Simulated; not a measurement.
**F₂H₂MoO₂S: one molecule under many settings**

How do the results and run time of F₂H₂MoO₂S respond when the settings are drawn wide?

The runs use an electronic-structure code, Gaussian basis; the settings change from run to run.

1 further run of the same task is left out (for a known fault of the program). Runs told in other sessions of the task aren't counted.

## (1) The geometry

The geometry comes from an earlier relaxation with PBE0-D4 in a triple-zeta def2 set; it is a stationary point, not always the lowest conformer. Mo takes a core potential in def2 sets; no spin-orbit term is included.

8 atoms, charge 0, spin multiplicity 1.

Atoms are counted from 1 here; the program's logs count them from 0.

Bond lengths: O1–Mo2 1.888 Å, O1–H7 0.963 Å, Mo2–O3 1.848 Å, Mo2–F4 1.870 Å, Mo2–F5 1.848 Å, Mo2–S6 2.078 Å, O3–H8 0.963 Å. Angles: Mo2–O1–H7 114.6°, O1–Mo2–O3 85.5°, O1–Mo2–F4 81.5°, O1–Mo2–F5 140.6°, O1–Mo2–S6 109.9°, O3–Mo2–F4 153.8°, O3–Mo2–F5 91.8°, O3–Mo2–S6 103.1°, F4–Mo2–F5 84.0°, F4–Mo2–S6 102.8°, F5–Mo2–S6 108.9°, Mo2–O3–H8 124.9°.

Geometry (Å):

```mol
F2H2MoO2S
  3D, bonds by distance, orders not assigned

  8  7  0  0  0  0  0  0  0  0999 V2000
   -0.1758   -1.3088    0.7329 O   0  0
   -0.0922    0.4133   -0.0355 Mo  0  0
    1.6541   -0.0187   -0.4605 O   0  0
   -1.9447    0.1703   -0.1060 F   0  0
   -0.3372    1.2680   -1.6551 F   0  0
    0.1273    1.8438    1.4561 S   0  0
   -1.0662   -1.6111    0.9426 H   0  0
    1.9269   -0.8137   -0.9301 H   0  0
  1  2  8  0
  2  3  8  0
  2  4  8  0
  2  5  8  0
  2  6  8  0
  1  7  8  0
  3  8  8  0
M  END
```

## (2) B97M-V/def2-SVPD

Options: atoms shaken by 0.15 Å.

The input, in.yaml:

```yaml
crystal:
  periodic: [false, false, false]
  atoms:
    - {symbol: O, position_ang: [-0.194164, -1.210900, 0.659725]}
    - {symbol: Mo, position_ang: [-0.246729, 0.016896, 0.108236]}
    - {symbol: O, position_ang: [1.588040, -0.008131, -0.568736]}
    - {symbol: F, position_ang: [-1.716553, 0.356234, -0.127922]}
    - {symbol: F, position_ang: [-0.370033, 1.518699, -1.730910]}
    - {symbol: S, position_ang: [-0.007426, 1.783769, 1.395670]}
    - {symbol: H, position_ang: [-1.078030, -1.739297, 1.072713]}
    - {symbol: H, position_ang: [1.924191, -0.855052, -0.971596]}
basis:
  gaussian: {orbitals: def2-SVPD}
hamiltonian: {xc: {name: B97M-V}}
output: {forces: true}
```

Launch:

```console
$ dft run in.yaml --threads 4 --pin off --events-out ev --progress --plain --max-ram 11315MiB
```

What it wrote (excerpt; [...] marks lines left out):

```text
Functional definition: B97M-V
  name "B97M-V"
  cite "Mardirossian & Head-Gordon, J. Chem. Phys. 142, 074111 (2015) doi:10.1063/1.4907719"
  cite "Becke, J. Chem. Phys. 107, 8554 (1997) doi:10.1063/1.475007"
  cite "Vydrov & Van Voorhis, J. Chem. Phys. 133, 244103 (2010) doi:10.1063/1.3521275"
  # Of w^i u^j: cxij and so on, Table III.
[...]
  gx(w, u) = cx00 + cx01*u + cx02*u^2 + (cx10 + cx11*u)*w
  gss(w, u) = css00 + css02*u^2 + css10*w + (css32*w^3 + css42*w^4)*u^2
  gos(w, u) = cos00 + cos01*u + cos03*u^3 + cos10*w + cos32*w^3*u^2
[...]
      + integral(e_c_pw_mod_opposite_spin*gos(b97_w_opposite, b97_u_opposite)) + vv10(b, c)
1444 factors; their error is unknown
[...]
mean field -22225.23312921 eV, -816.7622526945 hartree, gradient 2.3e-5 eV, S^2 0.000000; 2 other end points of the search recorded, 0 dependent functions left out
[...]
reference -22225.23321366 eV, -816.7622557978 hartree; 33, 33 occupied and 136, 136 virtual orbitals, 1444 factors
Total energy: -22225.23321366 eV, -816.7622557978 hartree
Atom 0 at    -0.194164    -1.210900     0.659725 Å, force    -1.899719   -51.470766    23.729789 eV/Å
Atom 1 at    -0.246729     0.016896     0.108236 Å, force    21.900403    51.980170   -20.878323 eV/Å
Atom 2 at     1.588040    -0.008131    -0.568736 Å, force    -0.080976    -2.082693    -0.609872 eV/Å
Atom 3 at    -1.716553     0.356234    -0.127922 Å, force   -22.490788     3.086827    -4.305688 eV/Å
Atom 4 at    -0.370033     1.518699    -1.730910 Å, force     0.020026    -1.937163     1.179446 eV/Å
Atom 5 at    -0.007426     1.783769     1.395670 Å, force     0.520411    -1.293340     0.827606 eV/Å
Atom 6 at    -1.078030    -1.739297     1.072713 Å, force     2.450034     0.292382    -0.377761 eV/Å
Atom 7 at     1.924191    -0.855052    -0.971596 Å, force    -0.419391     1.424583     0.434803 eV/Å
Dipole moment:    -0.493626    -2.029488     0.859752 e Å
```

Wall time 14 s (4 threads of Arm Neoverse V1, shared host); peak memory 0.37 GiB.

Largest force 60.145 eV/Å, dipole 10.85 D.

## (3) CAM-B3LYP/x2c-TZVPPall

Options: multiplicity 3, D3(BJ) with three-body dispersion, relativity set to scalar.

The input, in.yaml:

```yaml
crystal:
  periodic: [false, false, false]
  atoms:
    - {symbol: O, position_ang: [-0.175823, -1.308820, 0.732895]}
    - {symbol: Mo, position_ang: [-0.092159, 0.413309, -0.035546]}
    - {symbol: O, position_ang: [1.654132, -0.018719, -0.460482]}
    - {symbol: F, position_ang: [-1.944745, 0.170337, -0.105970]}
    - {symbol: F, position_ang: [-0.337211, 1.268011, -1.655129]}
    - {symbol: S, position_ang: [0.127322, 1.843764, 1.456059]}
    - {symbol: H, position_ang: [-1.066205, -1.611136, 0.942581]}
    - {symbol: H, position_ang: [1.926889, -0.813746, -0.930107]}
basis:
  gaussian: {orbitals: x2c-TZVPPall}
magnetization: {spin_polarized: true, initial_magnetization: 2}
hamiltonian: {xc: {name: CAM-B3LYP}, dispersion: d3bjatm, pseudopotentials: {relativity: scalar}}
```

Same command.

What it wrote (excerpt; [...] marks lines left out):

```text
Functional definition: CAM-B3LYP
  name "CAM-B3LYP"
  cite "Yanai, Tew & Handy, Chem. Phys. Lett. 393, 51 (2004) doi:10.1016/j.cplett.2004.06.011"
  cite "Iikura, Tsuneda, Yanai & Hirao, J. Chem. Phys. 115, 3540 (2001) doi:10.1063/1.1383587"
  cite "Becke, Phys. Rev. A 38, 3098 (1988) doi:10.1103/PhysRevA.38.3098"
  cite "Lee, Yang & Parr, Phys. Rev. B 37, 785 (1988) doi:10.1103/PhysRevB.37.785"
  cite "Vosko, Wilk & Nusair, Can. J. Phys. 58, 1200 (1980) doi:10.1139/p80-159"
[...]
  # Exact exchange under (alpha + beta erf(omega r))/r, Becke's under what is left of 1/r.
[...]
1645 factors; their error is unknown
296 factors; integrals over basis functions are off by at most 1.6e-4 eV
[...]
mean field -130609.60265170 eV, -4799.8143670816 hartree, gradient 8.2e-6 eV, S^2 2.007061; 6 other end points of the search recorded, 0 dependent functions left out
reference -130609.60280593 eV, -4799.8143727495 hartree; 48, 46 occupied and 225, 227 virtual orbitals, 1645 factors
Total energy: -130609.79961243 eV, -4799.8216052548 hartree
Relativity: scalar
```

Wall time 74 s (4 threads of Arm Neoverse V1, shared host); peak memory 2.3 GiB.

⟨S²⟩ 2.007.

## (4) BLYP/def2-SVPD

Options: unrestricted orbitals, atoms shaken by 0.15 Å, D4 dispersion, the search for lower states set to light.

The input, in.yaml:

```yaml
crystal:
  periodic: [false, false, false]
  atoms:
    - {symbol: O, position_ang: [0.222390, -1.223222, 0.764101]}
    - {symbol: Mo, position_ang: [-0.131706, 0.615019, -0.194571]}
    - {symbol: O, position_ang: [1.713435, 0.217987, -0.451927]}
    - {symbol: F, position_ang: [-1.987423, 0.194809, 0.027352]}
    - {symbol: F, position_ang: [-0.144938, 1.272237, -1.515377]}
    - {symbol: S, position_ang: [-0.047822, 1.885155, 1.508911]}
    - {symbol: H, position_ang: [-1.204166, -1.478291, 0.667227]}
    - {symbol: H, position_ang: [1.944723, -0.880361, -0.977764]}
basis:
  gaussian: {orbitals: def2-SVPD}
magnetization: {spin_polarized: true, initial_magnetization: 0}
hamiltonian: {xc: {name: BLYP}, dispersion: d4}
scf: {lower_state_search: light}
output: {forces: true}
```

Launched as before.

What it wrote (excerpt; [...] marks lines left out):

```text
Functional definition: BLYP
  name "BLYP"
  cite "Becke, Phys. Rev. A 38, 3098 (1988) doi:10.1103/PhysRevA.38.3098"
  cite "Lee, Yang & Parr, Phys. Rev. B 37, 785 (1988) doi:10.1103/PhysRevB.37.785"
[...]
1444 factors; their error is unknown
[...]
mean field -22237.87468508 eV, -817.2268213037 hartree, gradient 3.1e-5 eV, S^2 0.000000; 1 other end points of the search recorded, 0 dependent functions left out
[...]
reference -22237.87506939 eV, -817.2268354268 hartree; 33, 33 occupied and 136, 136 virtual orbitals, 1444 factors
Total energy: -22238.39258986 eV, -817.2458539535 hartree
Atom 0 at     0.222390    -1.223222     0.764101 Å, force    -6.142816    -0.004828    -1.832406 eV/Å
Atom 1 at    -0.131706     0.615019    -0.194571 Å, force     1.901038   -15.370180    29.273175 eV/Å
Atom 2 at     1.713435     0.217987    -0.451927 Å, force     1.723187    -4.122305    -2.494644 eV/Å
Atom 3 at    -1.987423     0.194809     0.027352 Å, force    -0.455835    -0.361269    -0.690337 eV/Å
Atom 4 at    -0.144938     1.272237    -1.515377 Å, force    -1.189065    13.792999   -27.347554 eV/Å
Atom 5 at    -0.047822     1.885155     1.508911 Å, force     0.292376     1.124275    -0.007670 eV/Å
Atom 6 at    -1.204166    -1.478291     0.667227 Å, force     4.862759     0.489594     0.706237 eV/Å
Atom 7 at     1.944723    -0.880361    -0.977764 Å, force    -0.991645     4.451713     2.393199 eV/Å
Dipole moment:    -0.056576     0.057217    -0.720707 e Å
```

Run time: 6 s. Hardware: 4 threads of Arm Neoverse V1, shared host; peak memory 0.3 GiB.

Largest force 33.118 eV/Å, dipole 3.48 D, ⟨S²⟩ 0.000.

## (5) PBE-QIDH/def2-SVPD

Set apart from the defaults: atoms shaken by 0.15 Å, density fitting with def2-universal-jkfit, high accuracy.

The input, in.yaml:

```yaml
crystal:
  periodic: [false, false, false]
  atoms:
    - {symbol: O, position_ang: [-0.088171, -1.241840, 0.571814]}
    - {symbol: Mo, position_ang: [0.280538, 0.333905, -0.050701]}
    - {symbol: O, position_ang: [1.670679, -0.086614, -0.388502]}
    - {symbol: F, position_ang: [-1.985184, 0.180459, -0.230606]}
    - {symbol: F, position_ang: [-0.308355, 1.348715, -1.646488]}
    - {symbol: S, position_ang: [0.199221, 1.922636, 1.605008]}
    - {symbol: H, position_ang: [-0.964039, -1.454620, 0.955108]}
    - {symbol: H, position_ang: [1.935564, -0.823919, -1.153949]}
basis:
  gaussian: {orbitals: def2-SVPD, fitting: {mean_field: def2-universal-jkfit}}
hamiltonian: {xc: {name: PBE-QIDH}}
accuracy: high
output: {forces: true}
```

Same command.

What it wrote (excerpt; [...] marks lines left out):

```text
Functional definition: PBE-QIDH
  name "PBE-QIDH"
  cite "Brémond, Sancho-García, Pérez-Jiménez & Adamo, J. Chem. Phys. 141, 031101 (2014) doi:10.1063/1.4890314"
  cite "Perdew, Burke & Ernzerhof, Phys. Rev. Lett. 77, 3865 (1996) doi:10.1103/PhysRevLett.77.3865"
[...]
727 factors; integrals over basis functions are off by at most 2.2e-1 eV
[...]
mean field -22202.83203588 eV, -815.9390276986 hartree, gradient 4.5e-8 eV, S^2 0.000000; 0 other end points of the search recorded, 0 dependent functions left out; unrestricted orbitals would lower it
9 core orbitals not correlated: weight in the atoms' cores, before any rotation towards them, 1.000 or more for the frozen orbitals, at most 0.000 for the correlated occupied ones
reference -22202.83203739 eV, -815.9390277540 hartree; 24, 24 occupied and 136, 136 virtual orbitals, 727 factors
second order -45.07495179 eV of doubles, -0.00000000 eV of singles
[...]
Total energy: -22217.85702132 eV, -816.4911857291 hartree
Atom 0 at    -0.088171    -1.241840     0.571814 Å, force    -1.318150    -4.641875     2.348159 eV/Å
Atom 1 at     0.280538     0.333905    -0.050701 Å, force   -28.263610    15.306918     5.085173 eV/Å
Atom 2 at     1.670679    -0.086614    -0.388502 Å, force    24.646582    -9.124195    -9.127092 eV/Å
Atom 3 at    -1.985184     0.180459    -0.230606 Å, force     2.460529    -0.309617     0.559162 eV/Å
Atom 4 at    -0.308355     1.348715    -1.646488 Å, force     1.791817    -1.276521     1.509431 eV/Å
Atom 5 at     0.199221     1.922636     1.605008 Å, force     0.733941    -2.736307    -2.489497 eV/Å
Atom 6 at    -0.964039    -1.454620     0.955108 Å, force     0.317983     0.389289    -0.517748 eV/Å
Atom 7 at     1.935564    -0.823919    -1.153949 Å, force    -0.369092     2.392309     2.632412 eV/Å
Dipole moment:     1.368182    -0.879708     0.025364 e Å
```

It took 27 s on 4 threads of Arm Neoverse V1, shared host; peak memory 0.54 GiB.

Largest force 32.542 eV/Å, dipole 7.81 D.

[end of part 1 of 2]
